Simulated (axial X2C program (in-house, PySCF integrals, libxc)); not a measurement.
# All-electron X2C curves of SnS

What are the state, bond length, wavenumber and bond energy of SnS, and what does spin–orbit coupling change?

Method: all-electron X2C, Sn dyall-cv3z, S dyall-av3z; program: an in-house X2C program for linear molecules on PySCF integrals.

All values are calculated.

**Experimental background.**

From Huber and Herzberg, Constants of Diatomic Molecules, 1979, for the gas: bond length Re 2.20903 Å; harmonic wavenumber ωe 487.26 cm⁻¹.

The runs below are set against these values where they give the same quantity.

**1. Set-up**

Input file task.json:

```json
{"zs": [50, 16], "q": 0, "bas": ["dyall-cv3z", "dyall-av3z"], "levels": ["PBE0", "HF", "B97-3"], "cc": true, "r0": 2.24, "thr": -2.0, "nmax": 110, "npts": 10, "nst": 2, "ntry": 8}
```

Keys: zs atomic numbers; q charge; bas basis sets; levels methods (HF also brings MP2); cc coupled cluster on or off; r0 starting distance in Å; thr threshold in hartree for freezing inner shells (an s shell follows its p shell); nmax most natural virtual spinors; npts points asked for on the curve; nst determinants followed; ntry starts of the search.

On the command line:

```
$ python so2c.py task.json out
```

Spin-free means the one-electron spin-free X2C Hamiltonian; two-component (2c) means X2C with spin–orbit coupling and atomic mean-field two-electron Coulomb and Gaunt terms. Basis: Sn dyall-cv3z contracted to [11s12p9d4f1g], S dyall-av3z contracted to [9s8p3d2f]; Gaussian nuclei, density fitting. Masses: Sn 119.902 u, S 31.972 u.

Notation: σ, π±, δ± give the projection m of an orbital's angular momentum (0, ±1, ±2), α and β its spin, Λ and M_S the sums; ω is the projection of a spinor's total angular momentum and Ω the sum. Logs are in hartree.

The results follow Hamiltonian by Hamiltonian and level by level.

**2. State search with PBE0**

Determinants are compared with PBE0 at 2.240 Å.

Spin-free determinants:

```csv
ΔE (eV),state,open shells
0.00,"M_S = 0, Λ = 0",closed shell
2.75,"M_S = 1, Λ = 0","beyond closed shells: π+α, π+β, 2 × π-α"
2.75,"M_S = 1, Λ = 2","beyond closed shells: 2 × π+α, π+β, π-α"
2.81,"M_S = 1, Λ = 1","beyond closed shells: σα, π+α"
2.90,"M_S = 0, Λ = 2","beyond closed shells: π+α, 2 × π+β, π-α"
3.07,"M_S = 0, Λ = 1","beyond closed shells: σα, π+β"
5.38,"M_S = 2, Λ = 1","beyond closed shells: σα, 2 × π+α, π+β, 2 × π-α"
```

Two-component determinants:

```csv
ΔE (eV),state,open shells
0.00,Ω = 0,closed shell
2.58,Ω = 1,"excess of +ω over −ω: ω = -1/2, ω = 3/2"
2.66,Ω = 1,excess of +ω over −ω: 2 × ω = 1/2
2.74,Ω = 2,"excess of +ω over −ω: ω = 1/2, ω = 3/2"
2.86,Ω = 3,excess of +ω over −ω: 2 × ω = 3/2
2.93,Ω = 1,"excess of +ω over −ω: ω = -1/2, ω = 3/2"
2.94,Ω = 2,"excess of +ω over −ω: ω = 1/2, ω = 3/2"
```

**3. PBE0, spin-free**

State followed: M_S = 0, Λ = 0 (closed shell). The scan is laid around 2.214 Å, a first estimate of the minimum, and this SCF restarts from the orbitals of the search.

Output at 2.214 Å:

```text
spin-free X2C-1e  PBE0
basis functions 191  fitting functions 967  grid points 5078
iter        total energy     max residual
   1      -6574.190725344     3.13e+00
   2      -6575.467249555     1.36e-02
   3      -6575.456337769     1.90e-02
   4      -6575.471554452     8.50e-03
   5      -6575.474514766     8.08e-04
   6      -6575.474555653     2.41e-04
   7      -6575.474557347     7.63e-05
   8      -6575.474557526     1.16e-05
   9      -6575.474557532     2.80e-06
  10      -6575.474557533     2.36e-07
converged
one-electron -9424.97296790  Coulomb 2850.34321392  exact exchange -47.26922717  xc functional -144.78685404  nuclear repulsion 191.21127766
```

Along the bond, energies from the lowest point:

```csv
R (Å),E (eV),μ (D),HOMO (eV),LUMO (eV),iterations
1.926,1.3765,-1.95,-7.21,-1.95,11
2.015,0.5657,-2.42,-7.33,-2.14,11
2.081,0.2198,-2.77,-7.39,-2.28,11
2.148,0.0443,-3.12,-7.43,-2.42,11
2.214,0.0000,-3.46,-7.35,-2.55,10
2.292,0.0731,-3.84,-7.16,-2.70,12
2.369,0.2446,-4.21,-6.99,-2.85,12
2.469,0.5639,-4.67,-6.79,-3.02,12
2.590,1.0460,-5.18,-6.58,-3.22,13
2.768,1.8245,-5.85,-6.34,-3.49,14
```

Dipoles are positive if S is the positive end.

Outer orbitals at the reference distance:

```json
{"symmetry": "δ+α", "occupied": "yes", "ε (eV)": "-29.16", "atomic character": "100% Sn d"}
{"symmetry": "δ-α", "occupied": "yes", "ε (eV)": "-29.16", "atomic character": "100% Sn d"}
{"symmetry": "σα", "occupied": "yes", "ε (eV)": "-29.08", "atomic character": "98% Sn d"}
{"symmetry": "π+α", "occupied": "yes", "ε (eV)": "-28.96", "atomic character": "99% Sn d"}
{"symmetry": "π-α", "occupied": "yes", "ε (eV)": "-28.96", "atomic character": "99% Sn d"}
{"symmetry": "σα", "occupied": "yes", "ε (eV)": "-18.73", "atomic character": "71% S s, 10% Sn s, 9% Sn p"}
{"symmetry": "σα", "occupied": "yes", "ε (eV)": "-12.03", "atomic character": "50% Sn s, 31% S p, 10% S s"}
{"symmetry": "σα", "occupied": "yes", "ε (eV)": "-7.45", "atomic character": "46% S p, 36% Sn p, 12% Sn s"}
{"symmetry": "π+α", "occupied": "yes", "ε (eV)": "-7.35", "atomic character": "75% S p, 19% Sn p, 4% Sn d"}
{"symmetry": "π-α", "occupied": "yes", "ε (eV)": "-7.35", "atomic character": "75% S p, 19% Sn p, 4% Sn d"}
{"symmetry": "π-α", "occupied": "no", "ε (eV)": "-2.55", "atomic character": "64% Sn p, 16% S p, 10% S d"}
{"symmetry": "π+α", "occupied": "no", "ε (eV)": "-2.55", "atomic character": "64% Sn p, 16% S p, 10% S d"}
{"symmetry": "σα", "occupied": "no", "ε (eV)": "0.16", "atomic character": "52% Sn p, 17% Sn d, 16% S p"}
{"symmetry": "σα", "occupied": "no", "ε (eV)": "0.72", "atomic character": "61% S s, 11% Sn s, 9% S p"}
```

PBE0 fields in the half plane through the axis: z from -2.4 to 4.5 Å across, distance from the axis 0.15 to 2.25 Å upwards; Sn lies at z = 0 and S at z = 2.214 Å; the ELF is damped to zero where the density is low.

log10 density (e/bohr³). Ten even steps from ' ' (-4.52 ) to '@' (1.82 ):
```
    ......::::::::::::::::::::::::::......      
  ....::::::::--------------------::::::....    
....::::------------------------------::::....  
..::::------========================----::::....
::::----======++++++========++++++======--::::..
::::--====++++******++++++++++++++++++==----::..
::----====++**######**++++++******++++====--::..
::----==++++**%%@@%%**++++++**%%%%**++++==--::::
```

ELF. Ten even steps from ' ' (0.00 ) to '@' (0.93 ):
```
        ..::::............::::::....            
    ..==++++++==--::::::--======----::..        
  ::++##%%##**++==------==++******++==--..      
..++%%@@@@%%**==------==++############++--..    
==%%@@@@@@##==--::::::==**%%%%%%@@@@%%##++--..  
**@@@@@@%%++----==--::--##%%%%%%%%@@@@%%##==..  
##@@@@@@##--==##%%##--::##%%--    **@@@@##++::  
%%@@@@@@**--**==%%==**::**##..@@@@..@@@@%%++::  
```

Re = 2.207 Å, ωe = 500 cm⁻¹, ωexe = 1.14 cm⁻¹, Be = 0.1371 cm⁻¹, De = 4.95 eV, μ = -3.42 D.

**4. HF, spin-free**

The SCF at the reference distance of 2.214 Å:

```text
spin-free X2C-1e  HF
basis functions 191  fitting functions 967  grid points 5078
iter        total energy     max residual
   1      -6572.495385005     2.02e-01
   2      -6572.523325093     4.60e-03
   3      -6572.524330509     1.64e-03
   4      -6572.524514006     1.11e-03
   5      -6572.524575312     3.77e-04
   6      -6572.524586769     1.68e-04
   7      -6572.524588899     7.19e-05
   8      -6572.524589380     3.72e-05
   9      -6572.524589443     3.43e-06
  10      -6572.524589444     1.28e-06
converged
one-electron -9423.47426973  Coulomb 2848.91229161  exact exchange -189.17388898  xc functional 0.00000000  nuclear repulsion 191.21127766
```

Re = 2.191 Å, ωe = 534 cm⁻¹, ωexe = 1.09 cm⁻¹, Be = 0.1391 cm⁻¹, De = 2.57 eV, μ = -4.06 D.

**5. B97-3, spin-free**

The SCF at the reference distance of 2.214 Å:

```text
spin-free X2C-1e  B97-3
basis functions 191  fitting functions 967  grid points 5078
iter        total energy     max residual
   1      -6575.552461280     4.35e-02
   2      -6575.552642737     2.46e-03
   3      -6575.551294661     5.74e-03
   4      -6575.552924361     7.73e-04
   5      -6575.552946263     4.74e-05
   6      -6575.552946313     1.02e-05
   7      -6575.552946315     2.54e-06
   8      -6575.552946315     1.50e-06
converged
one-electron -9425.04621698  Coulomb 2850.42494693  exact exchange -50.91887528  xc functional -141.22407864  nuclear repulsion 191.21127766
```

Re = 2.222 Å, ωe = 492 cm⁻¹, ωexe = 1.09 cm⁻¹, Be = 0.1353 cm⁻¹, De = 5.09 eV, μ = -3.63 D.

**6. Correlated methods, spin-free**

Correlated methods: 20 electrons correlated (frozen shells, counted by type: Sn 4 s, 3 p, 1 d; S 2 s, 1 p), 258 virtual spinors in MP2, 108 natural virtuals in coupled cluster.

Output of the correlated part at 2.214 Å:

```text
correlated 20  virtual 258  natural virtual 108  E(MP2) -0.722057290  MP2 remainder -0.065869269
iter   CCSD correlation   residual
   1     -0.612749919   1.84e-01
   2     -0.627606418   8.82e-02
   3     -0.632341579   2.91e-02
   4     -0.632122756   1.16e-02
   5     -0.632172814   4.71e-03
   6     -0.632219381   1.36e-03
   7     -0.632209244   4.77e-04
   8     -0.632213214   1.25e-04
   9     -0.632211227   3.88e-05
  10     -0.632211291   9.64e-06
  11     -0.632211175   2.88e-06
  12     -0.632211178   9.56e-07
(T) -0.024497084  T1 0.0293  D1 0.0556  max T2 0.067
```

T1 in the output is the amplitude norm over the root of the electron number; divide by √2 for the Lee–Taylor value.

MP2: Re = 2.211 Å, ωe = 491 cm⁻¹, Be = 0.1366 cm⁻¹, De = 5.05 eV.

CCSD: Re = 2.207 Å, ωe = 503 cm⁻¹, ωexe = 1.13 cm⁻¹, Be = 0.1371 cm⁻¹, De = 4.69 eV. T1 at Re = 0.021 (Lee–Taylor, the printed value over √2).

CCSD(T): Re = 2.222 Å, ωe = 483 cm⁻¹, ωexe = 1.24 cm⁻¹, Be = 0.1353 cm⁻¹, De = 4.85 eV. T1 at Re = 0.021 (Lee–Taylor, the printed value over √2).

**7. The spin-free curves together**

Energy (eV) of the followed determinant, spin-free, from each level's lowest point:

```csv
R (Å),PBE0,HF,MP2,CCSD,CCSD(T),B97-3
1.926,1.377,1.342,1.387,n/a,n/a,1.492
2.015,0.566,0.519,0.576,0.573,0.627,0.642
2.081,0.220,0.179,0.229,0.222,0.261,0.268
2.148,0.044,0.020,0.050,0.045,0.065,0.067
2.214,0.000,0.000,0.000,0.000,0.000,0.000
2.292,0.073,0.110,0.064,0.074,0.047,0.049
2.369,0.245,0.326,0.225,0.248,0.192,0.200
2.469,0.564,0.710,0.530,0.572,0.473,0.497
2.590,1.046,1.278,1.001,n/a,n/a,0.957
2.768,1.825,2.179,1.812,n/a,n/a,1.712
```

**8. PBE0, 2c**

State followed: Ω = 0 (closed shell). The scan is laid around 2.214 Å, a first estimate of the minimum, and this SCF restarts from the orbitals of the search.

Output at 2.214 Å:

```text
two-component X2C + atomic mean field  PBE0
basis functions 191  fitting functions 967  grid points 5078
iter        total energy     max residual
   1      -6571.496466648     3.14e+00
   2      -6572.808590153     1.35e-02
   3      -6572.797830731     1.88e-02
   4      -6572.812891713     8.54e-03
   5      -6572.815785714     8.05e-04
   6      -6572.815826941     2.39e-04
   7      -6572.815828585     7.70e-05
   8      -6572.815828761     1.17e-05
   9      -6572.815828768     2.78e-06
  10      -6572.815828768     2.40e-07
converged
one-electron -9417.38261312  Coulomb 2848.88805040  exact exchange -47.24293367  xc functional -144.70993127  nuclear repulsion 191.21127766  atomic mean-field constant -3.57967876
```

Along the bond, energies from the lowest point:

```csv
R (Å),E (eV),μ (D),HOMO (eV),LUMO (eV),iterations
1.926,1.3810,-1.95,-7.21,-2.05,11
2.015,0.5690,-2.42,-7.32,-2.24,11
2.081,0.2221,-2.77,-7.39,-2.38,11
2.148,0.0455,-3.11,-7.42,-2.52,11
2.214,0.0000,-3.45,-7.31,-2.66,10
2.292,0.0715,-3.83,-7.12,-2.81,12
2.369,0.2413,-4.20,-6.96,-2.96,12
2.469,0.5580,-4.65,-6.77,-3.14,13
2.590,1.0360,-5.15,-6.57,-3.34,13
2.768,1.8061,-5.80,-6.34,-3.60,15
```

Dipoles are positive if S is the positive end.

Outer spinors at the reference distance:

```json
{"ω": "3/2", "occupied": "yes", "ε (eV)": "-29.73", "atomic character": "100% Sn d", "λ mixture": "85% δ, 15% π"}
{"ω": "1/2", "occupied": "yes", "ε (eV)": "-29.61", "atomic character": "99% Sn d", "λ mixture": "54% π, 46% σ"}
{"ω": "5/2", "occupied": "yes", "ε (eV)": "-28.75", "atomic character": "100% Sn d", "λ mixture": "100% δ"}
{"ω": "1/2", "occupied": "yes", "ε (eV)": "-28.63", "atomic character": "99% Sn d", "λ mixture": "54% σ, 46% π"}
{"ω": "3/2", "occupied": "yes", "ε (eV)": "-28.59", "atomic character": "100% Sn d", "λ mixture": "85% π, 15% δ"}
{"ω": "1/2", "occupied": "yes", "ε (eV)": "-18.73", "atomic character": "71% S s, 10% Sn s, 9% Sn p", "λ mixture": "100% σ"}
{"ω": "1/2", "occupied": "yes", "ε (eV)": "-12.02", "atomic character": "50% Sn s, 31% S p, 10% S s", "λ mixture": "100% σ"}
{"ω": "1/2", "occupied": "yes", "ε (eV)": "-7.48", "atomic character": "49% S p, 35% Sn p, 10% Sn s", "λ mixture": "81% σ, 19% π"}
{"ω": "1/2", "occupied": "yes", "ε (eV)": "-7.37", "atomic character": "70% S p, 21% Sn p, 3% Sn d", "λ mixture": "81% π, 19% σ"}
{"ω": "3/2", "occupied": "yes", "ε (eV)": "-7.31", "atomic character": "76% S p, 18% Sn p, 4% Sn d", "λ mixture": "100% π"}
{"ω": "1/2", "occupied": "no", "ε (eV)": "-2.66", "atomic character": "63% Sn p, 17% S p, 10% S d", "λ mixture": "100% π"}
{"ω": "3/2", "occupied": "no", "ε (eV)": "-2.42", "atomic character": "65% Sn p, 15% S p, 10% S d", "λ mixture": "100% π"}
{"ω": "1/2", "occupied": "no", "ε (eV)": "0.16", "atomic character": "52% Sn p, 18% Sn d, 15% S p", "λ mixture": "100% σ"}
{"ω": "1/2", "occupied": "no", "ε (eV)": "0.76", "atomic character": "59% S s, 12% Sn s, 9% S p", "λ mixture": "100% σ"}
```

PBE0 fields in the half plane through the axis: z from -2.4 to 4.5 Å across, distance from the axis 0.15 to 2.25 Å upwards; Sn lies at z = 0 and S at z = 2.214 Å; the ELF is damped to zero where the density is low.

log10 density (e/bohr³). Ten even steps from ' ' (-4.52 ) to '@' (1.82 ):
```
    ......::::::::::::::::::::::::::......      
  ....::::::::--------------------::::::....    
....::::------------------------------::::....  
..::::------========================----::::....
::::----======++++++========++++++======--::::..
::::--====++++******++++++++++++++++++==----::..
::----====++**######**++++++******++++====--::..
::----==++++**%%@@%%**++++++**%%%%**++++==--::::
```

ELF. Ten even steps from '0' (0.00 ) to '9' (0.93 ):
```
000012211111122211000000
001455543222344433210000
025787654333456665431000
158998643334577787753100
489997432224688899875310
699985334323788889987410
799973478732783006997520
899963648462671991998520
```

Re = 2.208 Å, ωe = 499 cm⁻¹, ωexe = 1.15 cm⁻¹, Be = 0.137 cm⁻¹, De = 4.91 eV, μ = -3.42 D.

**9. HF, 2c**

The SCF at the reference distance of 2.214 Å:

```text
two-component X2C + atomic mean field  HF
basis functions 191  fitting functions 967  grid points 5078
iter        total energy     max residual
   1      -6569.834698517     2.02e-01
   2      -6569.862592590     4.58e-03
   3      -6569.863592378     1.64e-03
   4      -6569.863772612     1.10e-03
   5      -6569.863832926     3.74e-04
   6      -6569.863844392     1.68e-04
   7      -6569.863846579     7.18e-05
   8      -6569.863847103     3.73e-05
   9      -6569.863847187     9.83e-06
  10      -6569.863847196     4.56e-06
  11      -6569.863847199     2.63e-06
  12      -6569.863847200     1.16e-06
converged
one-electron -9415.88677332  Coulomb 2847.45969669  exact exchange -189.06836946  xc functional 0.00000000  nuclear repulsion 191.21127766  atomic mean-field constant -3.57967876
```

Re = 2.192 Å, ωe = 533 cm⁻¹, ωexe = 1.11 cm⁻¹, Be = 0.139 cm⁻¹, De = 2.49 eV, μ = -4.05 D.

**10. B97-3, 2c**

Output at 2.214 Å:

```text
two-component X2C + atomic mean field  B97-3
basis functions 191  fitting functions 967  grid points 5078
iter        total energy     max residual
   1      -6572.894046312     4.37e-02
   2      -6572.894230301     2.48e-03
   3      -6572.892906868     5.77e-03
   4      -6572.894509054     7.73e-04
   5      -6572.894531239     4.71e-05
   6      -6572.894531289     1.01e-05
   7      -6572.894531291     2.58e-06
   8      -6572.894531292     1.51e-06
converged
one-electron -9417.45665384  Coulomb 2848.97058225  exact exchange -50.89055028  xc functional -141.14950832  nuclear repulsion 191.21127766  atomic mean-field constant -3.57967876
```

Re = 2.222 Å, ωe = 490 cm⁻¹, ωexe = 1.1 cm⁻¹, Be = 0.1352 cm⁻¹, De = 5.03 eV, μ = -3.63 D.

**11. MP2 and beyond, 2c**

Correlated methods: 20 electrons correlated (frozen shells, counted by type: Sn 4 s, 3 p, 1 d; S 2 s, 1 p), 258 virtual spinors in MP2, 110 natural virtuals in coupled cluster.

Output of the correlated part at 2.214 Å:

```text
correlated 20  virtual 258  natural virtual 110  E(MP2) -0.721782788  MP2 remainder -0.063265670
iter   CCSD correlation   residual
   1     -0.614897024   1.83e-01
   2     -0.629776992   8.72e-02
   3     -0.634477360   2.89e-02
   4     -0.634255321   1.16e-02
   5     -0.634305636   4.72e-03
   6     -0.634352738   1.41e-03
   7     -0.634342387   5.38e-04
   8     -0.634347645   1.95e-04
   9     -0.634344061   1.02e-04
  10     -0.634344974   5.06e-05
  11     -0.634344321   2.34e-05
  12     -0.634344532   6.95e-06
  13     -0.634344575   2.68e-06
  14     -0.634344630   1.17e-06
  15     -0.634344632   4.71e-07
(T) -0.024845511  T1 0.0291  D1 0.0564  max T2 0.068
```

MP2: Re = 2.212 Å, ωe = 491 cm⁻¹, Be = 0.1365 cm⁻¹, De = 5.02 eV.

CCSD: Re = 2.209 Å, ωe = 500 cm⁻¹, ωexe = 1.18 cm⁻¹, Be = 0.1369 cm⁻¹, De = 4.53 eV. T1 at Re = 0.020 (Lee–Taylor, the printed value over √2).

CCSD(T): Re = 2.222 Å, ωe = 483 cm⁻¹, ωexe = 1.26 cm⁻¹, Be = 0.1352 cm⁻¹, De = 4.61 eV. T1 at Re = 0.021 (Lee–Taylor, the printed value over √2).

**12. The 2c curves together**

Energy (eV) of the followed determinant, 2c, from each level's lowest point:

```csv
R (Å),PBE0,HF,MP2,CCSD,CCSD(T),B97-3
1.926,1.381,1.348,1.392,n/a,n/a,1.497
2.015,0.569,0.524,0.580,0.578,0.631,0.645
2.081,0.222,0.182,0.231,0.226,0.264,0.270
2.148,0.046,0.022,0.051,0.047,0.067,0.069
2.214,0.000,0.000,0.000,0.000,0.000,0.000
2.292,0.071,0.108,0.063,0.071,0.046,0.048
2.369,0.241,0.322,0.223,0.241,0.189,0.197
2.469,0.558,0.701,0.527,0.560,0.468,0.491
2.590,1.036,1.261,0.999,n/a,n/a,0.948
2.768,1.806,2.138,1.836,n/a,n/a,1.694
```

The whole job took 4.8 min on 1 thread of Arm Neoverse V2, shared host; peak memory 1.9 GiB.

**13. Constants**

Lowest determinant that the search found at its distance, spin-free: M_S = 0, Λ = 0 (closed shell).

Lowest determinant that the search found at its distance, 2c: Ω = 0 (closed shell).

```json
{"Hamiltonian": "spin-free", "level": "PBE0", "Re (Å)": "2.207", "ωe (cm⁻¹)": "500", "De (eV)": "4.95", "μ (D)": "-3.42"}
{"Hamiltonian": "spin-free", "level": "HF", "Re (Å)": "2.191", "ωe (cm⁻¹)": "534", "De (eV)": "2.57", "μ (D)": "-4.06"}
{"Hamiltonian": "spin-free", "level": "MP2", "Re (Å)": "2.211", "ωe (cm⁻¹)": "491", "De (eV)": "5.05", "μ (D)": "n/a"}
{"Hamiltonian": "spin-free", "level": "CCSD", "Re (Å)": "2.207", "ωe (cm⁻¹)": "503", "De (eV)": "4.69", "μ (D)": "n/a"}
{"Hamiltonian": "spin-free", "level": "CCSD(T)", "Re (Å)": "2.222", "ωe (cm⁻¹)": "483", "De (eV)": "4.85", "μ (D)": "n/a"}
{"Hamiltonian": "spin-free", "level": "B97-3", "Re (Å)": "2.222", "ωe (cm⁻¹)": "492", "De (eV)": "5.09", "μ (D)": "-3.63"}
{"Hamiltonian": "2c", "level": "PBE0", "Re (Å)": "2.208", "ωe (cm⁻¹)": "499", "De (eV)": "4.91", "μ (D)": "-3.42"}
{"Hamiltonian": "2c", "level": "HF", "Re (Å)": "2.192", "ωe (cm⁻¹)": "533", "De (eV)": "2.49", "μ (D)": "-4.05"}
{"Hamiltonian": "2c", "level": "MP2", "Re (Å)": "2.212", "ωe (cm⁻¹)": "491", "De (eV)": "5.02", "μ (D)": "n/a"}
{"Hamiltonian": "2c", "level": "CCSD", "Re (Å)": "2.209", "ωe (cm⁻¹)": "500", "De (eV)": "4.53", "μ (D)": "n/a"}
{"Hamiltonian": "2c", "level": "CCSD(T)", "Re (Å)": "2.222", "ωe (cm⁻¹)": "483", "De (eV)": "4.61", "μ (D)": "n/a"}
{"Hamiltonian": "2c", "level": "B97-3", "Re (Å)": "2.222", "ωe (cm⁻¹)": "490", "De (eV)": "5.03", "μ (D)": "-3.63"}
```

Dipoles are positive if S is the positive end.

Measured (Huber and Herzberg, Constants of Diatomic Molecules, 1979): Re = 2.209026 Å, ωe = 487.26 cm⁻¹.

Differences from the measured constants (2c results):

```csv
level,Re (mÅ),ωe (%)
PBE0,-1,+2.4
HF,-17,+9.4
MP2,+3,+0.7
CCSD,0,+2.7
CCSD(T),+13,-0.9
B97-3,+13,+0.6
```

Time per point (s) on 1 thread of Arm Neoverse V2, shared host (2c runs; CCSD comes with the CCSD(T) run); the times are rough: PBE0 0.42, HF 0.3, MP2 0.81, CCSD(T) 17, B97-3 0.42.

The cheapest levels within 11 mÅ and 2.5 % of the measured constants: MP2 (0.81 s), PBE0 (0.42 s). The dearest run takes 17 s.

Against the measured constants, the bond length is nearest at CCSD (0 mÅ) and farthest at HF (-17 mÅ); the wavenumber is nearest at B97-3 (+0.6 %) and farthest at HF (+9.4 %). Hartree–Fock makes the bond too short and too stiff against this reference, as it mostly does. At CCSD(T), going from spin-free to two-component changes Re by +1 mÅ, ωe by 0.0 %; the spin-free picture holds up (part of it comes from the scalar share of the two-electron terms). De moves by -0.24 eV; both De rest on single-determinant atoms, which can miss part of an open shell's spin–orbit lowering.

De refers to Sn + S, each in the lowest determinant found, which need not be this curve's own limit. The state is a single determinant with fixed occupations, the lowest that a limited PBE0 search found. The closed shell is kept restricted; where the fragments are open shells, the energy then runs too high at long range. Dissociation energies refer to the lowest single-determinant-based atoms at the same level and basis. CCSD and (T) use frozen natural virtuals with an MP2 correction for the truncation.
